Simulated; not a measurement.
Relaxation of a periodic cell of 41 atoms, Ba$_{8}$Ti$_{8}$BO$_{24}$ (host BaTiO3, host structure R3m, interstitial B), to a largest force component of 0.08 eV/Å in at most 25 steps.

These are results of DFT PBE, scalar-relativistic, plane waves, PAW, not measurements. Settings: accuracy low, PAW set soft_1, cutoff 420 eV, k mesh 1x1x1, fermi-dirac smearing 0.05 eV, spin collinear.

```xyz
41
Lattice="5.6553 3.2651 4.6355 -5.6553 3.2651 4.6355 0.0000 -6.5302 4.6355" Properties=species:S:1:pos:R:3
Ba 0.000 0.000 0.000
Ti 0.000 0.000 3.379
O 0.000 1.600 2.400
O -1.385 -0.800 2.400
O 1.385 -0.800 2.400
Ba 0.000 -3.265 2.318
Ti 0.000 -3.265 5.697
O 0.000 -1.666 4.717
O -1.385 -4.065 4.717
O 1.385 -4.065 4.717
Ba -2.828 1.633 2.318
Ti -2.828 1.633 5.697
O -2.828 3.232 4.717
O -4.213 0.833 4.717
O -1.442 0.833 4.717
Ba -2.828 -1.633 4.635
Ti -2.828 -1.633 8.015
O -2.828 -0.033 7.035
O -4.213 -2.432 7.035
O -1.442 -2.432 7.035
Ba 2.828 1.633 2.318
Ti 2.828 1.633 5.697
O 2.828 3.232 4.717
O 1.442 0.833 4.717
O 4.213 0.833 4.717
Ba 2.828 -1.633 4.635
Ti 2.828 -1.633 8.015
O 2.828 -0.033 7.035
O 1.442 -2.432 7.035
O 4.213 -2.432 7.035
Ba 0.000 3.265 4.635
Ti 0.000 3.265 8.015
O 0.000 4.865 7.035
O -1.385 2.465 7.035
O 1.385 2.465 7.035
Ba 0.000 0.000 6.953
Ti 0.000 0.000 10.332
O 0.000 1.600 9.353
O -1.385 -0.800 9.353
O 1.385 -0.800 9.353
B 2.815 1.676 7.534
```

Task: Where does it end, and by what steps?

Result: The forces met the threshold. The force dipped under the threshold on the way, but the program's further checks kept it going. Limits of this set-up: coarse k mesh, a small cell, in which the defect meets its images, a typed lattice constant that wasn't relaxed here, low accuracy level. After 14 steps the energy has fallen by 10.055 eV; Ti22 moved furthest, 0.55 Å. The start is strongly strained (largest force component 16 eV/Å).

| step | energy less start (eV) | largest force component (eV/Å) | accepted |
| --- | --- | --- | --- |
| 0 | 0.0000 | 16.477 | yes |
| 1 | -4.5104 | 8.450 | yes |
| 2 | -8.4113 | 3.650 | yes |
| 3 | -9.3473 | 1.718 | yes |
| 4 | -9.7019 | 2.773 | yes |
| 5 | -9.9005 | 0.730 | yes |
| 6 | -9.9965 | 0.607 | yes |
| 7 | -10.0158 | 0.294 | yes |
| 8 | -10.0250 | 0.280 | yes |
| 9 | -10.0388 | 0.159 | yes |
| 10 | -10.0454 | 0.243 | yes |
| 11 | -10.0489 | 0.113 | yes |
| 12 | -10.0265 | 0.234 | no |
| 13 | -10.0542 | 0.073 | yes |
| 14 | -10.0549 | 0.052 | yes |

```xyz
41
Lattice="5.6553 3.2651 4.6355 -5.6553 3.2651 4.6355 0.0000 -6.5302 4.6355" Properties=species:S:1:pos:R:3
Ba 0.009 0.009 -0.063
Ti -0.030 0.049 3.381
O -0.057 1.605 2.432
O -1.576 -0.976 2.478
O 1.310 -0.894 2.398
Ba 0.001 -3.266 2.262
Ti -0.003 -3.262 5.631
O -0.040 -1.643 4.810
O -1.424 -4.036 4.810
O 1.419 -4.084 4.804
Ba -2.848 1.640 2.309
Ti -2.840 1.680 5.681
O -2.824 3.286 4.816
O -4.203 0.748 4.748
O -1.476 0.741 4.725
Ba -2.850 -1.620 5.025
Ti -2.834 -1.626 8.047
O -2.820 -0.009 7.176
O -4.229 -2.449 7.177
O -1.420 -2.445 7.180
Ba 2.823 1.634 2.190
Ti 2.789 1.660 5.154
O 2.869 3.404 4.646
O 1.321 0.717 4.640
O 4.283 0.794 4.540
Ba 2.828 -1.641 4.572
Ti 2.771 -1.630 8.016
O 2.883 0.220 7.119
O 1.408 -2.387 7.070
O 4.255 -2.320 7.035
Ba -0.043 3.292 4.622
Ti -0.004 3.269 8.051
O 0.127 4.853 7.019
O -1.310 2.360 7.019
O 1.660 2.307 7.064
Ba -0.014 0.016 6.944
Ti -0.047 -0.013 10.315
O 0.076 1.635 9.386
O -1.433 -0.829 9.451
O 1.446 -0.724 9.361
B 2.864 1.611 7.178
```

Whether the end is a true minimum wasn't checked by a vibrational analysis.

The run took 93 s on 4 threads of Arm Neoverse V2 (shared host), peak memory 0.92 GiB.
